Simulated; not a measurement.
# V2O5: the cost of one run

Program: an electronic-structure code. Level of theory: DFT, PBE, plane-wave PAW, default files, scalar-relativistic, frozen cores, as far as a step names no other. These are calculated values, not measurements.

## 1. Starting point

It takes space group Pmmn (No. 59, orthorhombic). The conventional cell has a = 3.564 Å, b = 11.512 Å, c = 4.368 Å, α = 90.00°, β = 90.00°, γ = 90.00°. V (site symmetry m) has 5 O at 1.58 to 2.02 Å as nearest neighbours. O (site symmetry m) is surrounded by 1 V at 1.58 Å. O (site symmetry m) has 3 V at 1.88 to 2.02 Å as nearest neighbours. O (site symmetry mm2) has 2 V at 1.78 Å as nearest neighbours.

As a file:

```
V O
1.0
     3.56400    0.00000    0.00000
     0.00000   11.51200    0.00000
     0.00000    0.00000    4.36800
V O
4 10
Direct
  0.00000 0.85118 0.10830
  0.00000 0.14882 0.10830
  0.50000 0.35118 0.89170
  0.50000 0.64882 0.89170
  0.00000 0.85430 0.46900
  0.00000 0.14570 0.46900
  0.50000 0.35430 0.53100
  0.50000 0.64570 0.53100
  0.00000 0.68110 0.99700
  0.00000 0.31890 0.99700
  0.50000 0.18110 0.00300
  0.50000 0.81890 0.00300
  0.00000 0.00000 0.99900
  0.50000 0.50000 0.00100
```

The earlier run gave: gap on the mesh 1.83 eV, largest force 0.442 eV/Å, pressure 4.0 GPa.

Site by site (atoms counted from 1):

```tsv
site	atoms	first shell	V_zz (10²¹ V/m²)	η	C_Q (MHz)
V	1, 2, 3, 4	5 O at 1.58–2.02 Å	-0.76	0.28	0.957 (⁵¹V)
O5	5, 6, 7, 8	1 V at 1.58 Å; also 1 V at 2.79 Å	-1.18	0.76	0.728 (¹⁷O)
O9	9, 10, 11, 12	3 V at 1.88–2.02 Å	-5.30	0.69	3.28 (¹⁷O)
O13	13, 14	2 V at 1.78 Å, angle 149°	-6.24	0.01	3.86 (¹⁷O)
```

V_zz is the principal component of the electric field gradient with the largest magnitude, η = (V_xx − V_yy)/V_zz and C_Q = eQV_zz/h. Q values from Pyykkö, Mol. Phys. 116, 1328 (2018).

## 2. Z stretched by +2 %, ions relaxed

input.yaml

```yaml
crystal:
  lattice:
    - [3.564, 0.0, 0.0]
    - [0.0, 11.512, 0.0]
    - [0.0, 0.0, 4.45536]
  atoms:
    - { symbol: V, position: [0.0, 0.8514993968, 0.1132752329] }
    - { symbol: V, position: [0.0, 0.1485006032, 0.1132752329] }
    - { symbol: V, position: [0.5, 0.3514993968, 0.8867247671] }
    - { symbol: V, position: [0.5, 0.6485006032, 0.8867247671] }
    - { symbol: O, position: [0.0, 0.8549975377, 0.4758656881] }
    - { symbol: O, position: [0.0, 0.1450024623, 0.4758656881] }
    - { symbol: O, position: [0.5, 0.3549975377, 0.5241343119] }
    - { symbol: O, position: [0.5, 0.6450024623, 0.5241343119] }
    - { symbol: O, position: [0.0, 0.6809045666, 0.9946811994] }
    - { symbol: O, position: [0.0, 0.3190954334, 0.9946811994] }
    - { symbol: O, position: [0.5, 0.1809045666, 0.0053188006] }
    - { symbol: O, position: [0.5, 0.8190954334, 0.0053188006] }
    - { symbol: O, position: [0.0, 0.0, 1.0016852918] }
    - { symbol: O, position: [0.5, 0.5, -0.0016852918] }
kpoints:
  mp_grid: { grid: [7, 2, 6] }
scf:
  occupations: { method: fermi_dirac, width: 0.02 }
hamiltonian:
  xc: pbe
  pseudopotentials: { kind: paw, frozen_core: stored }
output:
  forces: true
  stress: true
  populations: true
  efg: { quadrupole_moments_barn: { V: -0.052, O: -0.02558 } }
  write_density: true
  write_potential: true
  elf: true
  volumetric_format: npy
relax:
  f_tol: 0.02
  max_steps: 60
```

On the command line:

```console
$ dft run input.yaml --threads 4 --pin off --max-ram 8192MiB --backend cpu --events-out ev --progress --plain --runs-dir out
```

**Question.** How long does this run take on 4 threads of Intel Xeon 6975P-C (Granite Rapids), shared host, and how much memory does it need?

About 16 s, with a peak of 0.84 GiB.
